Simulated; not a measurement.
**LuTlS2: how the settings move a relaxation**

How sensitive is a relaxation of LuTlS2 to its settings? A reference run comes first, then one run with altered input.

Program: an electronic-structure code. Level of theory: reference: DFT, PBEsol, PAW with the program's default frozen-core files, scalar-relativistic; relaxation of atoms. These are calculated values, not measurements.

1 further run of the same task is left out (it didn't finish). Runs told in other sessions of the task aren't counted.

## (1) The starting structure

Symmetry: R-3m, No. 166, trigonal system. Conventional cell: a = 3.846 Å, b = 3.846 Å, c = 22.038 Å, α = 90.00°, β = 90.00°, γ = 120.00°. Lu (site symmetry -3m) has 6 S at 2.65 Å in its first shell of neighbours. Around Tl (site symmetry -3m) lie 6 S at 3.14 Å. S (site symmetry 3m) has 3 Lu at 2.65 Å and 3 Tl at 3.14 Å in its first shell of neighbours.

As a file:

```cif
data_structure
_symmetry_space_group_name_H-M 'P 1'
_symmetry_Int_Tables_number 1
_cell_length_a 7.6743
_cell_length_b 7.6743
_cell_length_c 7.6743
_cell_angle_alpha 29.027
_cell_angle_beta 29.027
_cell_angle_gamma 29.027
_cell_volume 94.12
loop_
_atom_site_label
_atom_site_type_symbol
_atom_site_fract_x
_atom_site_fract_y
_atom_site_fract_z
_atom_site_occupancy
Lu1 Lu 0.00000 0.00000 0.00000 1
Tl1 Tl 0.50000 0.50000 0.50000 1
S1 S 0.73254 0.73254 0.73254 1
S2 S 0.26746 0.26746 0.26746 1
```

## (2) Reference

Contents of input.yaml:

```yaml
crystal:
  lattice:
    - [1.92322554532, 1.1103747863, 7.34597938339]
    - [-1.92322554532, 1.1103747863, 7.34597938339]
    - [0.0, -2.22074957261, 7.34597938339]
  atoms:
    - { symbol: Lu, position: [0.0, 0.0, 0.0] }
    - { symbol: Tl, position: [0.5, 0.5, 0.5] }
    - { symbol: S, position: [0.732542587962, 0.732542587962, 0.732542587962] }
    - { symbol: S, position: [0.267457412038, 0.267457412038, 0.267457412038] }
kpoints:
  mp_grid: { grid: [6, 6, 6] }
scf:
  occupations: { method: fixed }
hamiltonian:
  xc: pbesol
  pseudopotentials: { kind: paw }
relax:
  f_tol: 0.002
  max_steps: 80
output:
  forces: true
  stress: true
```

On the command line:

```console
> dft run input.yaml --threads 1 --pin off --max-ram 3072MiB --backend cpu --events-out ev --progress --plain --runs-dir out
```

The main lines of its log:

```text
[...]
Basis set: ecut = 420 eV, 1831 PW (Γ), FFT grids on a1−a3, a2−a3, a3, exchange–correlation on 54×54×108 points (8 copies of the dense FFT grid, shifted against one another)
[...]
k-points: 32 of 216
[...]
SCF iter   1: F=—  HF=-27682.797820 eV  |F-HF|=—  |Δ(HF+E_count)|=         —  Δρ=4.67e-3  dr2=3.45e-2  ethr=1.77e-3  ⟨swp⟩=5.3  Hψ=3995  notcnv=0  defer=72
preconditioner: auto → Resta (q_TF=auto, 2.455 Å⁻¹)  ε∞=7.8  [insulator: Δε(μ)=0.908 eV  Ē_g=9.544 eV  n_scr=28 (ndim 8)  ℏωp=24.8 eV  f_vac=0.008  ε∞_Penn≈7.8]
SCF iter   2: F=—  HF=-27682.787975 eV  |F-HF|=—  |Δ(HF+E_count)|=   9.85e-3  Δρ=1.99e-3  dr2=6.07e-3  ethr=6.89e-5  ⟨swp⟩=2.9  Hψ=2146  notcnv=0  defer=93
[...]
relax step   1: F+E_penalty+E_count = -27682.78664998 eV  Δ(F+E_penalty+E_count) = +0.000e0 eV  max|allowed force component| = 1.094e-1 eV/Å  Δτ_max = 0.0000 Å  (7 SCF iters, dr2 threshold 1.00e-7 eV, accepted)
[...]
relax step   2: F+E_penalty+E_count = -27682.78680339 eV  Δ(F+E_penalty+E_count) = -1.534e-4 eV  max|allowed force component| = 1.019e-1 eV/Å  Δτ_max = 0.0225 Å  (5 SCF iters, dr2 threshold 7.49e-7 eV, accepted)
[...]
relax step   3: F+E_penalty+E_count = -27682.78791839 eV  Δ(F+E_penalty+E_count) = -1.115e-3 eV  max|allowed force component| = 1.044e-3 eV/Å  Δτ_max = 0.0110 Å  (3 SCF iters, dr2 threshold 6.49e-7 eV, accepted)
[...]
SCF iter   4: F=—  HF=-27682.787919 eV  |F-HF|=—  |Δ(HF+E_count)|=   8.25e-9  Δρ=3.23e-6  dr2=1.17e-8  ethr=1.93e-10  ⟨swp⟩=2.0  Hψ=1280  notcnv=0  defer=62
SCF iter   5: F=-27682.787919 eV  HF=-27682.787919 eV  |F-HF|=2.26e-10  |Δ(HF+E_count)|=   1.71e-9  Δρ=7.65e-7  dr2=8.92e-10  ethr=8.00e-12  ⟨swp⟩=6.2  Hψ=5013  notcnv=0
[...]
relax step   4: F+E_penalty+E_count = -27682.78791893 eV  Δ(F+E_penalty+E_count) = -5.444e-7 eV  max|allowed force component| = 9.259e-4 eV/Å  Δτ_max = 0.0000 Å  (5 SCF iters, accepted)
SCF converged after 5 iterations
Free energy (F): -27682.787919 eV
[...]
E sigma→0 (E₀):  -27682.787919 eV
Fermi energy:    9.892341 eV
[...]
  P = ⅓ Tr σ = 1.1480 GPa (11.480 kbar)
--- Relaxed structure (4 steps of the walk, 4 accepted, 0 SCFs on fresh bases) ---
[...]
```

Run time: 15 s. Hardware: 1 thread of Arm Neoverse V2, shared host; peak memory 0.4 GiB.

## (3) Changing settings: mp_grid.grid [4, 4, 4], scf.algorithm direct_min

Changes to input.yaml since step 2:

```diff
@@ -11,5 +11,6 @@
 kpoints:
-  mp_grid: { grid: [6, 6, 6] }
+  mp_grid: { grid: [4, 4, 4] }
 scf:
   occupations: { method: fixed }
+  algorithm: direct_min
 hamiltonian:
```

On the command line:

```console
> dft run input.yaml --threads 1 --pin off --max-ram 3072MiB --backend cpu --events-out ev --progress --plain --runs-dir out
```

Output (excerpt; [...] marks lines left out):

```text
Warning: output.stress: scf.convergence.dr2_threshold = 4e-9 eV (the default of a walk held to its f_tol) is looser than the 4e-10 eV advised for a printed stress (1e-10 eV for each atom of the cell: 4). What an SCF threshold leaves in a stress goes as its square root, and in the free [...]
Pseudopotentials: kind: paw
Pseudopotential: Lu, paw, valence charge 25, recommended cutoff 420 eV (normal), Lu.paw
Pseudopotential: Tl, paw, valence charge 13, recommended cutoff 420 eV (normal), Tl.paw
Pseudopotential: S, paw, valence charge 6, recommended cutoff 420 eV (normal), S.paw
Functional definition: PBEsol
[...]
davidson cushion auto → on  (no smearing: the cushion is to keep the highest requested band from converging to the state above it; pin scf.eigensolver.cushion to override)
Crystal: 4 atoms, lattice volume = 94.124 Å³
Basis set: ecut = 420 eV, 1831 PW (Γ), FFT grids on a1−a3, a2−a3, a3, exchange–correlation on 54×54×108 points (8 copies of the dense FFT grid, shifted against one another)
Bands: 30, of which v1, the nominal top of the filled ones, is band 25 counted from 1 (24 counted from 0)
Symmetry: 12 space group operations
Space group: R-3m (ITA 166), of the structure as read, at distance tolerance 4.5e-5 Å
k-points: 13 of 64
[...]
SCF iter   1: F=—  HF=-27682.765011 eV  |F-HF|=—  |Δ(HF+E_count)|=         —  Δρ=4.10e-3  dr2=2.57e-2  ethr=1.77e-3  ⟨swp⟩=8.5  Hψ=1791  notcnv=0
[...]
relax step   4: F+E_penalty+E_count = -27682.76237248 eV  Δ(F+E_penalty+E_count) = -1.095e-8 eV  max|allowed force component| = 9.824e-4 eV/Å  Δτ_max = 0.0000 Å  (3 SCF iters, accepted)
NSCF: frozen V_eff on 13 k-points
[...]
SCF converged after 3 iterations
Stability not checked: this state was not tested for a lower state beside it, because a direct minimisation reached the state, and no test of it is asked (direct_minimisation; see scf.lower_state_search)
Free energy (F): -27682.762372 eV
[...]
E sigma→0 (E₀):  -27682.762372 eV
Fermi energy:    9.899043 eV
[...]
--- Forces (eV/Å), atoms counted from 1 ---
  atom   1  Lu     0.00000000    -0.00000000     0.00000000
  atom   2  Tl     0.00000000     0.00000000     0.00000000
  atom   3  S     -0.00000000    -0.00000000     0.00098241
  atom   4  S      0.00000000     0.00000000    -0.00098241
[...]
--- Stress (GPa, compression-positive) ---
        1.333119       0.000000       0.000000
        0.000000       1.333119       0.000000
       -0.000000       0.000000       1.163375
  P = ⅓ Tr σ = 1.2765 GPa (12.765 kbar)
--- Band table (eV; the first three rows and the last of 13) ---
[...]
--- Relaxed structure (4 steps of the walk, 4 accepted, 0 SCFs on fresh bases) ---
  F+E_penalty+E_count = -27682.76237248 eV   max|allowed force component| = 9.824e-4 eV/Å
  atoms:
    - { symbol: Lu, position: [1.481907651900977e-32, 1.4783610050175844e-32, -2.9637643195915956e-32] }
    - { symbol: Tl, position: [0.4999999999999999, 0.4999999999999999, 0.5] }
    - { symbol: S, position: [0.7330371064578006, 0.7330371064578006, 0.7330371064578007] }
    - { symbol: S, position: [0.2669628935421994, 0.2669628935421994, 0.26696289354219943] }
```

It took 21 s on 1 thread of Arm Neoverse V2, shared host; peak memory 0.41 GiB.

Changing the k-point mesh and solver moves the energy by +6.4 meV/atom. Sampling errors of the energy have no fixed sign. The other settings changed steer the path, not the converged energy, so the shift is the mesh's. These settings are too coarse to quote as the system's properties.

## (4) Side by side

| run | ending | energy change | pressure (GPa) | gap (eV) | force (eV/Å) | cycles | time |
| --- | --- | --- | --- | --- | --- | --- | --- |
| reference | converged | 0 | 1.1 | 1.00 | 0.00 | 20 | 15 s |
| 1: mp_grid.grid [4, 4, 4], scf.algorithm direct_min | converged | +6.4 meV/atom | 1.3 | 0.99 | 0.00 | 19 | 21 s |

**Reading.** Changing the k-point mesh and solver moves the energy by +6.4 meV/atom. The energy is not variational in the mesh, so the sign tells nothing. The other settings changed steer the path, not the converged energy, so the shift is the mesh's. The gap of the reference lacks spin-orbit coupling, though the cell holds Lu and Tl.

These are semilocal Kohn-Sham gaps, which aren't the measured quantity. Such gaps usually fall short of the measured ones; spin-orbit coupling, left out here, narrows gaps with Tl, so the two errors partly cancel.
